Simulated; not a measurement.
# W: energies, forces and stress near the listed structure

How do energy, forces, pressure and gap of W change under random distortions, swapped elements, distortions that keep the symmetry? Each case is one self-consistent run.

Program: an electronic-structure code. Level of theory: DFT r2SCAN, scalar-relativistic, plane waves, PAW. These are calculated values, not measurements.

1 further run of the same task is left out (set aside as unsound or not needed).

### Step 1. The structure to begin with

It takes space group Im-3m (No. 229, cubic). Conventional cell: a = 3.165 Å, b = 3.165 Å, c = 3.165 Å, α = 90.00°, β = 90.00°, γ = 90.00°. W (site symmetry m-3m) has 8 W at 2.74 Å as nearest neighbours.

Coordinates:

```cif
data_structure
_symmetry_space_group_name_H-M 'P 1'
_symmetry_Int_Tables_number 1
_cell_length_a 2.7407
_cell_length_b 2.7407
_cell_length_c 2.7407
_cell_angle_alpha 109.471
_cell_angle_beta 109.471
_cell_angle_gamma 109.471
_cell_volume 15.85
loop_
_atom_site_label
_atom_site_type_symbol
_atom_site_fract_x
_atom_site_fract_y
_atom_site_fract_z
_atom_site_occupancy
W1 W 0.00000 0.00000 0.00000 1
```

The structure comes from the Crystallography Open Database.

### Step 2. One element swapped, cell strained: W → Ta, first probe

The change: Ta takes all sites of W, and lengths are scaled by 1.030 as a first guess of the size; strain xx, yy, zz, yz, xz, xy = +1.1, +1.1, +1.1, +0.0, +0.0, +0.0 %.

File input.yaml:

```yaml
crystal:
  lattice:
    - [-1.6471019417, 1.6471019417, 1.6471019417]
    - [1.6471019417, -1.6471019417, 1.6471019417]
    - [1.6471019417, 1.6471019417, -1.6471019417]
  atoms:
    - { symbol: Ta, position: [0.0, 0.0, 0.0] }
basis:
  ecutwfc: 500
kpoints:
  mp_grid: { grid: [8, 8, 8] }
hamiltonian:
  xc: r2scan
scf:
  occupations: { method: gaussian, width: 0.1 }
output:
  forces: true
  stress: true
  eigenvalues: true
```

Command:

```console
$ dft run input.yaml --threads 1 --pin off --max-ram 2560MiB --backend cpu --events-out ev --progress --plain --runs-dir out
```

What it wrote (excerpt; [...] marks lines left out):

```text
[...]
SCF converged after 6 iterations
Free energy (F): -9944.335734 eV
[...]
E sigma→0 (E₀):  -9944.333583 eV
Entropy (-TS):   -0.004302 eV (-4.302 meV/atom)
Fermi energy:    18.679880 eV
[...]
--- Forces (eV/Å), atoms counted from 1 ---
  atom   1  Ta     0.00000000     0.00000000    -0.00000000
[...]
--- Stress (GPa, compression-positive) ---
       -0.564023       0.000000      -0.000000
        0.000000      -0.564023      -0.000000
       -0.000000      -0.000000      -0.564023
  P = ⅓ Tr σ = -0.5640 GPa (-5.640 kbar)
--- Band table (eV; the first three rows and the last of 29) ---
  k-point 0: bands = ["-50.1884", "-15.4480", "-15.4480", "-15.4480", "10.3256", "19.5040", "19.5040", "19.5040", "23.0198", "23.0198", "33.9617"]
[...]
```

Wall time 1.3 s (1 thread of Arm Neoverse V2, shared host); peak memory 0.36 GiB.

### Step 3. One element swapped, cell strained: W → Ta

Changes to input.yaml since step 2:

```diff
@@ -10,3 +10,3 @@
 kpoints:
-  mp_grid: { grid: [8, 8, 8] }
+  mp_grid: { grid: [18, 18, 18] }
 hamiltonian:
```

Command:

```console
$ dft run input.yaml --threads 1 --pin off --max-ram 2560MiB --backend cpu --events-out ev --progress --plain --runs-dir out
```

What it wrote (excerpt; [...] marks lines left out):

```text
Warning: RAYON_NUM_THREADS=1 ignored (pool sized by the plan → 1); use --threads N
[...]
Pseudopotentials: kind: paw
Pseudopotential: Ta, paw, valence charge 13, recommended cutoff 500 eV (meta_gga), Ta.paw
Functional definition: r2SCAN
[...]
Crystal: 1 atoms, lattice volume = 17.874 Å³
Basis set: ecut = 500 eV, 459 PW (Γ), exchange–correlation on 96×96×96 points (64 copies of the dense FFT grid, shifted against one another)
Bands: 11, of which v1, the nominal top of the filled ones, is band 7 counted from 1 (6 counted from 0)
Symmetry: 48 space group operations
Space group: Im-3m (ITA 229), of the structure as read, at distance tolerance 2.6e-5 Å
k-points: 195 of 5832
[...]
SCF iter   1: F=—  HF=-9944.302437 eV  |F-HF|=—  |Δ(HF+E_count)|=         —  Δρ=6.14e-3  dr2=1.69e-3  dr2_τ=1.57e-2  ethr=1.77e-3  ⟨swp⟩=5.5  Hψ=12832  notcnv=0
[...]
SCF iter   6: F=-9944.321119 eV  HF=-9944.321119 eV  |F-HF|=1.25e-8  |Δ(HF+E_count)|=   2.08e-7  Δρ=1.51e-5  dr2=1.98e-8  dr2_τ=9.29e-9  ethr=7.69e-10  ⟨swp⟩=4.2  Hψ=8811  notcnv=0
[...]
SCF converged after 6 iterations
Free energy (F): -9944.321119 eV
[...]
E sigma→0 (E₀):  -9944.318399 eV
Entropy (-TS):   -0.005441 eV (-5.441 meV/atom)
Fermi energy:    18.649851 eV
[...]
--- Forces (eV/Å), atoms counted from 1 ---
  atom   1  Ta    -0.00000000     0.00000000     0.00000000
[...]
--- Stress (GPa, compression-positive) ---
        1.939534      -0.000000      -0.000000
        0.000000       1.939534      -0.000000
        0.000000       0.000000       1.939534
  P = ⅓ Tr σ = 1.9395 GPa (19.395 kbar)
--- Band table (eV; the first three rows and the last of 195) ---
  k-point 0: bands = ["-50.2316", "-15.4861", "-15.4861", "-15.4861", "10.3238", "19.4887", "19.4887", "19.4887", "23.0026", "23.0026", "33.9584"]
[...]
```

Wall time 4.5 s (1 thread of Arm Neoverse V2, shared host); peak memory 0.42 GiB.

### Step 4. A run with other settings

Changes to input.yaml since step 3:

```diff
@@ -15,5 +15,7 @@
   occupations: { method: gaussian, width: 0.1 }
+  mixing: { algorithm: anderson, beta: 0.95, ndim: 1, preconditioner: none }
+  max_iter: 75
 output:
   forces: true
+  eigenvalues: true
   stress: true
-  eigenvalues: true
```

Command:

```console
$ dft run input.yaml --threads 1 --pin off --max-ram 2560MiB --backend cpu --events-out ev --progress --plain --runs-dir out
```

What it wrote (excerpt; [...] marks lines left out):

```text
Warning: RAYON_NUM_THREADS=1 ignored (pool sized by the plan → 1); use --threads N
[...]
[... 3 set-up lines as earlier in the session ...]
[...]
Crystal: 1 atoms, lattice volume = 17.874 Å³
Basis set: ecut = 500 eV, 459 PW (Γ), exchange–correlation on 96×96×96 points (64 copies of the dense FFT grid, shifted against one another)
Bands: 11, of which v1, the nominal top of the filled ones, is band 7 counted from 1 (6 counted from 0)
[... 2 set-up lines as earlier in the session ...]
k-points: 195 of 5832
[...]
SCF iter   1: F=—  HF=-9944.302437 eV  |F-HF|=—  |Δ(HF+E_count)|=         —  Δρ=6.14e-3  dr2=1.69e-3  dr2_τ=1.57e-2  ethr=1.77e-3  ⟨swp⟩=5.5  Hψ=12832  notcnv=0
[...]
SCF iter   9: F=-9944.321119 eV  HF=-9944.321119 eV  |F-HF|=3.70e-8  |Δ(HF+E_count)|=   4.74e-8  Δρ=1.46e-5  dr2=4.36e-8  dr2_τ=1.35e-8  ethr=7.69e-10  ⟨swp⟩=6.8  Hψ=10312  notcnv=0
[...]
SCF converged after 9 iterations
Stability not checked: this state was not tested for a lower state beside it, because the mixer in use, unlike msr1, does not test its closes by its own steps (another_mixer; see scf.mixing.algorithm and scf.lower_state_search)
Free energy (F): -9944.321119 eV
[...]
E sigma→0 (E₀):  -9944.318399 eV
Entropy (-TS):   -0.005441 eV (-5.441 meV/atom)
Fermi energy:    18.649743 eV
[...]
--- Forces (eV/Å), atoms counted from 1 ---
  atom   1  Ta     0.00000000     0.00000000    -0.00000000
[...]
--- Stress (GPa, compression-positive) ---
        1.937242      -0.000000      -0.000000
        0.000000       1.937242      -0.000000
        0.000000       0.000000       1.937242
  P = ⅓ Tr σ = 1.9372 GPa (19.372 kbar)
--- Band table (eV; the first three rows and the last of 195) ---
  k-point 0: bands = ["-50.2321", "-15.4865", "-15.4865", "-15.4865", "10.3238", "19.4885", "19.4885", "19.4885", "23.0024", "23.0024", "33.9583"]
[...]
```

It took 5.5 s on 1 thread of Arm Neoverse V2, shared host; peak memory 0.42 GiB.

### Step 5. Can this result be trusted?

The run converged and reported no error. Convergence says nothing about whether the input makes sense.

The suspect setting: scf.mixing.algorithm is anderson; scf.mixing.beta is 0.95; scf.mixing.ndim is 1; scf.mixing.preconditioner is none. The risk: mixing too aggressive. Here it did no harm, as the sound run's energy shows (within 1 meV an atom). Several mixing settings were changed at once, so this run can't tell how much each is to blame.

To undo it: delete scf.mixing.algorithm, scf.mixing.beta, scf.mixing.ndim and scf.mixing.preconditioner (the default then holds).

```csv
run,ending,energy change,pressure (GPa),gap (eV),force (eV/Å),cycles,time
step 3,converged,0,1.9,0.00,0.00,6,4.5 s
altered,converged,0.0 meV/atom,1.9,0.00,0.00,9,5.5 s
```

The changed mixing doesn't alter the result here (within 0.5 meV/atom). Cost: 9 SCF cycles against 6.

### Step 6. Random moves and strain, cell strained

The change: strain xx, yy, zz, yz, xz, xy = -3.9, -3.5, -4.1, +0.5, +2.0, -0.3 %.

File input.yaml:

```yaml
crystal:
  lattice:
    - [-1.4926735088, 1.5384032794, 1.4938286207]
    - [1.5559673088, -1.522041832, 1.5407609734]
    - [1.4847301369, 1.5140984601, -1.4774671734]
  atoms:
    - { symbol: W, position: [0.0, 0.0, 0.0] }
basis:
  ecutwfc: 500
kpoints:
  mp_grid: { grid: [16, 16, 16] }
hamiltonian:
  xc: r2scan
scf:
  occupations: { method: gaussian, width: 0.1 }
output:
  forces: true
  stress: true
  eigenvalues: true
```

Command:

```console
$ dft run input.yaml --threads 1 --pin off --max-ram 2560MiB --backend cpu --events-out ev --progress --plain --runs-dir out
```

What it wrote (excerpt; [...] marks lines left out):

```text
Warning: RAYON_NUM_THREADS=1 ignored (pool sized by the plan → 1); use --threads N
[...]
[... 1 set-up line as earlier in the session ...]
Pseudopotential: W, paw, valence charge 14, recommended cutoff 500 eV (meta_gga), W.paw
[... 1 set-up line as earlier in the session ...]
[...]
Crystal: 1 atoms, lattice volume = 14.077 Å³
Basis set: ecut = 500 eV, 359 PW (Γ), exchange–correlation on 80×80×80 points (64 copies of the dense FFT grid, shifted against one another)
Bands: 11, of which v1, the nominal top of the filled ones, is band 7 counted from 1 (6 counted from 0)
Symmetry: 2 space group operations
Space group: P-1 (ITA 2), of the structure as read, at distance tolerance 2.4e-5 Å
k-points: 2052 of 4096
[...]
SCF iter   1: F=—  HF=-10396.997260 eV  |F-HF|=—  |Δ(HF+E_count)|=         —  Δρ=6.46e-3  dr2=2.19e-3  dr2_τ=7.64e-2  ethr=1.77e-3  ⟨swp⟩=5.0  Hψ=133103  notcnv=0
[...]
SCF iter   6: F=-10397.028425 eV  HF=-10397.028425 eV  |F-HF|=1.82e-10  |Δ(HF+E_count)|=   5.81e-9  Δρ=1.87e-6  dr2=1.45e-10  dr2_τ=5.60e-11  ethr=3.52e-11  ⟨swp⟩=2.2  Hψ=75556  notcnv=0
[...]
SCF converged after 6 iterations
Free energy (F): -10397.028425 eV
[...]
E sigma→0 (E₀):  -10397.027603 eV
Entropy (-TS):   -0.001643 eV (-1.643 meV/atom)
Fermi energy:    25.728446 eV
[...]
--- Forces (eV/Å), atoms counted from 1 ---
  atom   1  W      0.00000000     0.00000000     0.00000000
[...]
--- Stress (GPa, compression-positive) ---
       50.612206       1.538341      -9.363059
        1.538341      49.136348      -2.732882
       -9.363059      -2.732882      51.539309
  P = ⅓ Tr σ = 50.4293 GPa (504.293 kbar)
--- Band table (eV; the first three rows and the last of 2052) ---
  k-point 0: bands = ["-50.2505", "-13.0056", "-12.9188", "-12.8178", "14.9190", "23.6369", "24.1503", "24.5656", "28.4263", "28.6138", "40.6380"]
[...]
```

It took 30 s on 1 thread of Arm Neoverse V2, shared host; peak memory 0.75 GiB.

(Continued in part 2 of 2.)
